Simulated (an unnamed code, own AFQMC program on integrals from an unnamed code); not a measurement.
# GeNH₄+ (singlet): AFQMC on the coupled-cluster ladder, cc-pVDZ, part 2 of 3

unnamed code, Gaussian basis, and an in-house AFQMC program on its integrals; all values are calculated; cc-pVDZ, frozen cores. Earlier steps stand in the parts before.

### 12 B2PLYP (unrestricted)

File in.yaml:

```yaml
crystal:
  periodic: [false, false, false]
  atoms:
    - {symbol: Ge, position_ang: [0.000000, 0.013176, 0.296556]}
    - {symbol: N, position_ang: [0.000000, -0.127734, -1.567079]}
    - {symbol: H, position_ang: [0.000000, 1.462996, 0.821916]}
    - {symbol: H, position_ang: [1.257753, -0.722789, 0.783980]}
    - {symbol: H, position_ang: [-1.257753, -0.722789, 0.783980]}
    - {symbol: H, position_ang: [0.000000, 0.808032, -1.985333]}
basis:
  gaussian: {orbitals: cc-pVDZ}
total_charge: 1
magnetization: {spin_polarized: true, initial_magnetization: 0}
hamiltonian: {xc: {name: B2PLYP}}
correlation: {electrons: outside_noble_gas}
```

On the command line:

```bash
$ dft run in.yaml --threads 1 --pin off --events-out ev --progress --plain --max-ram 5632MiB --backend cpu
```

The log of the run (excerpt; [...] marks lines left out):

```text
Functional definition: B2PLYP
  name "B2PLYP"
  cite "Grimme, J. Chem. Phys. 124, 034108 (2006) doi:10.1063/1.2148954"
  cite "Becke, Phys. Rev. A 38, 3098 (1988) doi:10.1103/PhysRevA.38.3098"
  cite "Lee, Yang & Parr, Phys. Rev. B 37, 785 (1988) doi:10.1103/PhysRevB.37.785"
[...]
635 factors; integrals over basis functions are off by at most 1.2e-3 eV
[...]
mean field -58044.91708799 eV, -2133.1113587258 hartree, gradient 1.2e-6 eV, S^2 0.847416; 7 other end points of the search recorded, 0 dependent functions left out
15 core orbitals not correlated: weight in the atoms' cores, before any rotation towards them, 0.995 or more for the frozen orbitals, at most 0.004 for the correlated occupied ones
reference -58044.91721586 eV, -2133.1113634250 hartree; 6, 6 occupied and 40, 40 virtual orbitals, 635 factors
second order -7.12079576 eV of doubles, -0.00000000 eV of singles
Total energy: -58046.83983072 eV, -2133.1820182177 hartree
```

Run time: 10 s. Hardware: 1 thread of AMD EPYC 7R13 (Zen 3), shared host; peak memory 1.6 GiB.

From the report: ⟨S²⟩ of the determinant 0.847 (pure singlet: 0.00). The determinant is far from a pure spin state, so its energy mixes those of several spin states (harmless only where they are near-degenerate, as at dissociation).

### 13 r2SCAN (unrestricted)

Edit in.yaml of step 12 so:

```diff
@@ -10,6 +10,5 @@
 basis:
-  gaussian: {orbitals: cc-pVDZ}
+  gaussian: {orbitals: def2-TZVP}
 total_charge: 1
 magnetization: {spin_polarized: true, initial_magnetization: 0}
-hamiltonian: {xc: {name: B2PLYP}}
-correlation: {electrons: outside_noble_gas}
+hamiltonian: {xc: {name: r2SCAN}}
```

The command is unchanged.

The log of the run (excerpt; [...] marks lines left out):

```text
Functional definition: r2SCAN
  name "r2SCAN"
  cite "Furness, Kaplan, Ning, Perdew & Sun, J. Phys. Chem. Lett. 11, 8208 (2020) doi:10.1021/acs.jpclett.0c02405"
  cite "Furness, Kaplan, Ning, Perdew & Sun, J. Phys. Chem. Lett. 11, 9248 (2020) doi:10.1021/acs.jpclett.0c03077"
  parent r2scan
[...]
689 factors; their error is unknown
[...]
mean field -58060.44155184 eV, -2133.6818722494 hartree, gradient 6.3e-6 eV, S^2 0.835690; 16 other end points of the search recorded, 0 dependent functions left out
reference -58060.44156244 eV, -2133.6818726389 hartree; 21, 21 occupied and 82, 82 virtual orbitals, 689 factors
Total energy: -58060.44156244 eV, -2133.6818726389 hartree
```

It took 43 s on 1 thread of AMD EPYC 7R13 (Zen 3), shared host; peak memory 1.6 GiB.

From the report: ⟨S²⟩ of the determinant 0.836 (pure singlet: 0.00). The determinant is far from a pure spin state, so its energy mixes those of several spin states (harmless only where they are near-degenerate, as at dissociation).

### 14 PBE0 (unrestricted)

Edit in.yaml of step 13 so:

```diff
@@ -13,2 +13,3 @@
 magnetization: {spin_polarized: true, initial_magnetization: 0}
-hamiltonian: {xc: {name: r2SCAN}}
+hamiltonian: {xc: {name: PBE0}}
+output: {orbitals: {seedname: orbitals}}
```

Launched as before.

The log of the run (excerpt; [...] marks lines left out):

```text
Functional definition: PBE0
  name "PBE0"
  cite "Adamo & Barone, J. Chem. Phys. 110, 6158 (1999) doi:10.1063/1.478522"
  cite "Perdew, Burke & Ernzerhof, Phys. Rev. Lett. 77, 3865 (1996) doi:10.1103/PhysRevLett.77.3865"
  parent pbe
[...]
732 factors; their error is unknown
[...]
mean field -58052.42311316 eV, -2133.3872000631 hartree, gradient 2.4e-5 eV, S^2 0.813621; 6 other end points of the search recorded, 0 dependent functions left out
reference -58052.42313715 eV, -2133.3872009445 hartree; 21, 21 occupied and 82, 82 virtual orbitals, 732 factors
Total energy: -58052.42313715 eV, -2133.3872009445 hartree
```

It took 13 s on 1 thread of AMD EPYC 7R13 (Zen 3), shared host; peak memory 1.6 GiB.

From the report: ⟨S²⟩ of the determinant 0.814 (pure singlet: 0.00). The determinant is far from a pure spin state, so its energy mixes those of several spin states (harmless only where they are near-degenerate, as at dissociation).

### 15 B3LYP (unrestricted)

Edit in.yaml of step 14 so:

```diff
@@ -13,3 +13,2 @@
 magnetization: {spin_polarized: true, initial_magnetization: 0}
-hamiltonian: {xc: {name: PBE0}}
-output: {orbitals: {seedname: orbitals}}
+hamiltonian: {xc: {name: B3LYP}}
```

Same command.

The log of the run (excerpt; [...] marks lines left out):

```text
Functional definition: B3LYP
  name "B3LYP"
  cite "Stephens, Devlin, Chabalowski & Frisch, J. Phys. Chem. 98, 11623 (1994) doi:10.1021/j100096a001"
  cite "Becke, Phys. Rev. A 38, 3098 (1988) doi:10.1103/PhysRevA.38.3098"
  cite "Lee, Yang & Parr, Phys. Rev. B 37, 785 (1988) doi:10.1103/PhysRevB.37.785"
  cite "Vosko, Wilk & Nusair, Can. J. Phys. 58, 1200 (1980) doi:10.1139/p80-159"
[...]
720 factors; their error is unknown
[...]
mean field -58062.82994835 eV, -2133.7696442020 hartree, gradient 8.8e-6 eV, S^2 0.773428; 5 other end points of the search recorded, 0 dependent functions left out
reference -58062.83015917 eV, -2133.7696519495 hartree; 21, 21 occupied and 82, 82 virtual orbitals, 720 factors
Total energy: -58062.83015917 eV, -2133.7696519495 hartree
```

It took 11 s on 1 thread of AMD EPYC 7R13 (Zen 3), shared host; peak memory 1.6 GiB.

From the report: ⟨S²⟩ of the determinant 0.773 (pure singlet: 0.00). The determinant is far from a pure spin state, so its energy mixes those of several spin states (harmless only where they are near-degenerate, as at dissociation).

### 16 wB97M-V (unrestricted)

Edit in.yaml of step 15 so:

```diff
@@ -13,2 +13,3 @@
 magnetization: {spin_polarized: true, initial_magnetization: 0}
-hamiltonian: {xc: {name: B3LYP}}
+hamiltonian: {xc: {name: wB97M-V}}
+output: {orbitals: {seedname: orbitals}}
```

The command is unchanged.

The log of the run (excerpt; [...] marks lines left out):

```text
Functional definition: wB97M-V
  name "wB97M-V"
  cite "Mardirossian & Head-Gordon, J. Chem. Phys. 144, 214110 (2016) doi:10.1063/1.4952647"
  cite "Becke, J. Chem. Phys. 107, 8554 (1997) doi:10.1063/1.475007"
  cite "Vydrov & Van Voorhis, J. Chem. Phys. 133, 244103 (2010) doi:10.1063/1.3521275"
  # Of w^i u^j: cxij and so on, Table III.
[...]
  gx(w, u) = 1 - cx + cx01*u + cx10*w
[...]
      + integral(e_c_pw_mod_opposite_spin*gos(b97_w_opposite, b97_u_opposite)) + vv10(b, c)
717 factors; their error is unknown
178 factors; integrals over basis functions are off by at most 1.1e-5 eV
[...]
mean field -58057.08444595 eV, -2133.5585008835 hartree, gradient 8.4e-6 eV, S^2 0.692245; 7 other end points of the search recorded, 0 dependent functions left out
reference -58057.08448346 eV, -2133.5585022618 hartree; 21, 21 occupied and 82, 82 virtual orbitals, 717 factors
Total energy: -58057.08448346 eV, -2133.5585022618 hartree
```

Wall time 39 s (1 thread of AMD EPYC 7R13 (Zen 3), shared host); peak memory 1.6 GiB.

From the report: ⟨S²⟩ of the determinant 0.692 (pure singlet: 0.00). The determinant is far from a pure spin state, so its energy mixes those of several spin states (harmless only where they are near-degenerate, as at dissociation).

### 17 B2PLYP (unrestricted)

Edit in.yaml of step 16 so:

```diff
@@ -13,3 +13,3 @@
 magnetization: {spin_polarized: true, initial_magnetization: 0}
-hamiltonian: {xc: {name: wB97M-V}}
-output: {orbitals: {seedname: orbitals}}
+hamiltonian: {xc: {name: B2PLYP}}
+correlation: {electrons: outside_noble_gas}
```

Same command.

The log of the run (excerpt; [...] marks lines left out):

```text
Functional definition: B2PLYP
  name "B2PLYP"
  cite "Grimme, J. Chem. Phys. 124, 034108 (2006) doi:10.1063/1.2148954"
  cite "Becke, Phys. Rev. A 38, 3098 (1988) doi:10.1103/PhysRevA.38.3098"
  cite "Lee, Yang & Parr, Phys. Rev. B 37, 785 (1988) doi:10.1103/PhysRevB.37.785"
[...]
720 factors; integrals over basis functions are off by at most 1.3e-3 eV
[...]
mean field -58046.34341771 eV, -2133.1637753761 hartree, gradient 5.2e-6 eV, S^2 0.856829; 7 other end points of the search recorded, 0 dependent functions left out
15 core orbitals not correlated: weight in the atoms' cores, before any rotation towards them, 0.995 or more for the frozen orbitals, at most 0.004 for the correlated occupied ones
reference -58046.34355180 eV, -2133.1637803037 hartree; 6, 6 occupied and 82, 82 virtual orbitals, 720 factors
second order -8.46970728 eV of doubles, -0.00000000 eV of singles
Total energy: -58048.63037276 eV, -2133.2478194242 hartree
```

Run time: 18 s. Hardware: 1 thread of AMD EPYC 7R13 (Zen 3), shared host; peak memory 1.6 GiB.

From the report: ⟨S²⟩ of the determinant 0.857 (pure singlet: 0.00). The determinant is far from a pure spin state, so its energy mixes those of several spin states (harmless only where they are near-degenerate, as at dissociation).

### 18 Phaseless AFQMC, CISD trial on RHF

It reads the integrals that the CCSD(T) run on this determinant wrote.

On the command line:

```bash
$ afqmc ham --method phaseless --trial cisd --walkers 4000 --populations 20 --least-time 60 --time-step 0.005 --steps-per-block 50 --equilibration-blocks 28 --max-blocks 4000 --target-error 0.00021 --factor-cut 1e-05 --seed 8560 --release-times 0.24,0.51,0.99,1.62,2.4 --release-step 0.03 --release-every 3 --taylor-order 6
```

The log of the run:

```text
orbitals 46  electrons 6 6  factors 378 of 635
reference energy -2131.66914483 Eh
CCSD correlation -0.27245506 Eh in 16 cycles, weight of the determinant in the CISD state 0.8032
energy of the start -2131.941600 Eh
 block  time / (1/Eh)  mean weight  energy / Eh
     1     0.250  1.0001  -2131.937486
     2     0.500  0.9999  -2131.939846
     3     0.750  1.0004  -2131.942300
     4     1.000  1.0003  -2131.943944
     5     1.250  0.9998  -2131.945067
     6     1.500  0.9998  -2131.946805
     7     1.750  1.0002  -2131.947743
     8     2.000  0.9995  -2131.948151
     9     2.250  0.9999  -2131.948623
    10     2.500  0.9999  -2131.949264
    13     3.250  1.0003  -2131.951119
    17     4.250  0.9999  -2131.951103
    21     5.250  0.9998  -2131.951917
    25     6.250  1.0001  -2131.953683
    29     7.250  1.0004  -2131.952931
    33     8.250  0.9998  -2131.953096
    37     9.250  1.0002  -2131.953765
    41    10.250  0.9999  -2131.954041
    45    11.250  1.0002  -2131.953616
    49    12.250  1.0000  -2131.955003
    53    13.250  1.0001  -2131.954899
    57    14.250  1.0001  -2131.953989
    61    15.250  0.9999  -2131.955317
    65    16.250  1.0001  -2131.954838
    69    17.250  1.0000  -2131.956095
    73    18.250  0.9995  -2131.954651
    77    19.250  1.0001  -2131.955736
    81    20.250  1.0005  -2131.954433
    85    21.250  0.9995  -2131.953316
    89    22.250  1.0002  -2131.955322
    93    23.250  0.9998  -2131.955412
    97    24.250  0.9996  -2131.954924
   101    25.250  1.0000  -2131.955126
   105    26.250  0.9999  -2131.955064
   109    27.250  1.0006  -2131.954002
   113    28.250  0.9998  -2131.954924
   117    29.250  1.0000  -2131.956293
   121    30.250  0.9996  -2131.955578
   125    31.250  0.9997  -2131.955010
   129    32.250  1.0003  -2131.956255
   133    33.250  1.0001  -2131.955285
   137    34.250  1.0002  -2131.955199
   141    35.250  0.9993  -2131.955590
   145    36.250  1.0000  -2131.955923
   149    37.250  0.9998  -2131.957019
   153    38.250  0.9998  -2131.954906
   157    39.250  0.9995  -2131.956189
   161    40.250  1.0001  -2131.955475
   165    41.250  1.0000  -2131.956105
   169    42.250  0.9999  -2131.956011
   173    43.250  0.9999  -2131.955300
   177    44.250  1.0002  -2131.955536
   181    45.250  1.0000  -2131.956648
   185    46.250  0.9999  -2131.956424
error from the spread of 20 populations
released: time / (1/Eh)  energy / Eh  error  mean overlap
  0.24  -2131.955529  0.000202  0.9990
  0.51  -2131.955826  0.000188  0.9997
  0.99  -2131.956058  0.000190  0.9977
  1.62  -2131.955893  0.000262  0.9956
  2.40  -2131.955850  0.000370  0.9923
energy -2131.955185 +/- 0.000209 Eh
```

Hardware: 1 × NVIDIA H100 80GB HBM3 with 2 threads of AMD EPYC 7R13 (Zen 3), shared host.

Energy -58013.4560 ± 0.0057 eV. Caveats: constraint bias not in the error.

### 19 Phaseless AFQMC, single-determinant trial on RHF

It reads the integrals that the CCSD(T) run on this determinant wrote.

On the command line:

```bash
$ afqmc ham --method phaseless --trial hf --walkers 4000 --populations 20 --least-time 40 --time-step 0.005 --steps-per-block 20 --equilibration-blocks 112 --max-blocks 4000 --target-error 0.0010500000000000002 --factor-cut 1e-05 --seed 954 --taylor-order 6
```

The log of the run:

```text
orbitals 46  electrons 6 6  factors 378 of 635
reference energy -2131.66914483 Eh
CCSD correlation -0.27245506 Eh in 16 cycles, weight of the determinant in the CISD state 0.8032
energy of the start -2131.669145 Eh
 block  time / (1/Eh)  mean weight  energy / Eh
     1     0.100  1.0015  -2131.727518
     2     0.200  1.0014  -2131.772869
     3     0.300  1.0016  -2131.803920
     4     0.400  1.0017  -2131.829693
     5     0.500  1.0013  -2131.849841
     6     0.600  1.0013  -2131.865412
     7     0.700  1.0014  -2131.877031
     8     0.800  1.0010  -2131.888722
     9     0.900  1.0005  -2131.895667
    10     1.000  1.0004  -2131.902571
    13     1.300  1.0003  -2131.911652
    19     1.900  0.9999  -2131.923597
    25     2.500  1.0002  -2131.931370
    31     3.100  0.9999  -2131.937603
    37     3.700  1.0002  -2131.944045
    43     4.300  0.9999  -2131.942548
    49     4.900  1.0001  -2131.946139
    55     5.500  0.9998  -2131.943485
    61     6.100  1.0000  -2131.949184
    67     6.700  1.0001  -2131.956462
    73     7.300  1.0002  -2131.956648
    79     7.900  1.0000  -2131.956610
    85     8.500  0.9998  -2131.954923
    91     9.100  1.0001  -2131.959425
    97     9.700  1.0002  -2131.964474
   103    10.300  0.9999  -2131.964954
   109    10.900  1.0001  -2131.966845
   115    11.500  0.9996  -2131.968565
   121    12.100  0.9993  -2131.968689
   127    12.700  0.9998  -2131.971376
   133    13.300  1.0004  -2131.978049
   139    13.900  0.9997  -2131.968331
   145    14.500  1.0002  -2131.965217
   151    15.100  1.0003  -2131.961343
   157    15.700  0.9998  -2131.966577
   163    16.300  0.9997  -2131.965406
   169    16.900  1.0002  -2131.960758
   175    17.500  0.9999  -2131.961161
   181    18.100  1.0005  -2131.966903
   187    18.700  0.9997  -2131.975136
   193    19.300  0.9999  -2131.965755
   199    19.900  1.0001  -2131.965887
   205    20.500  1.0005  -2131.967330
   211    21.100  1.0000  -2131.966984
   217    21.700  1.0001  -2131.964752
   223    22.300  0.9998  -2131.970684
   229    22.900  0.9998  -2131.960711
   235    23.500  1.0003  -2131.970590
   241    24.100  0.9999  -2131.967637
error from the spread of 20 populations
energy -2131.967347 +/- 0.001021 Eh
```

Energy -58013.7869 ± 0.0278 eV. Caveats: constraint bias not in the error.

### 20 Free-projection AFQMC, CISD trial on RHF

It reads the integrals that the CCSD(T) run on this determinant wrote.

On the command line:

```bash
$ afqmc ham --method free --trial cisd --walkers 4000 --time-step 0.03 --max-blocks 4000 --target-error 0.00042 --factor-cut 1e-05 --seed 6812 --times 0,0.21,0.42,0.81,1.2,1.8,2.4,3 --taylor-order 8
```

The log of the run:

```text
orbitals 46  electrons 6 6  factors 378 of 635
reference energy -2131.66914483 Eh
CCSD correlation -0.27245506 Eh in 16 cycles, weight of the determinant in the CISD state 0.8032
repeat  energy at the last time / Eh  error
    10  -2131.954167  0.000684
    20  -2131.953923  0.000391
    30  -2131.954061  0.000316
time / (1/Eh)  energy / Eh  error  mean overlap
  0.00  -2131.941470  0.000104  1.2449
  0.21  -2131.946251  0.000083  1.2431
  0.42  -2131.948686  0.000099  1.2437
  0.81  -2131.950839  0.000120  1.2459
  1.20  -2131.951698  0.000104  1.2554
  1.80  -2131.952925  0.000147  1.2580
  2.40  -2131.953278  0.000164  1.2635
  3.00  -2131.954035  0.000307  1.2626
energy -2131.954035 +/- 0.000307 Eh
```

Energy -58013.4247 ± 0.0084 eV. The run doesn't count as converged. Caveats: remainder of the start not in the error; start not forgotten.

(Continued in part 3 of 3.)
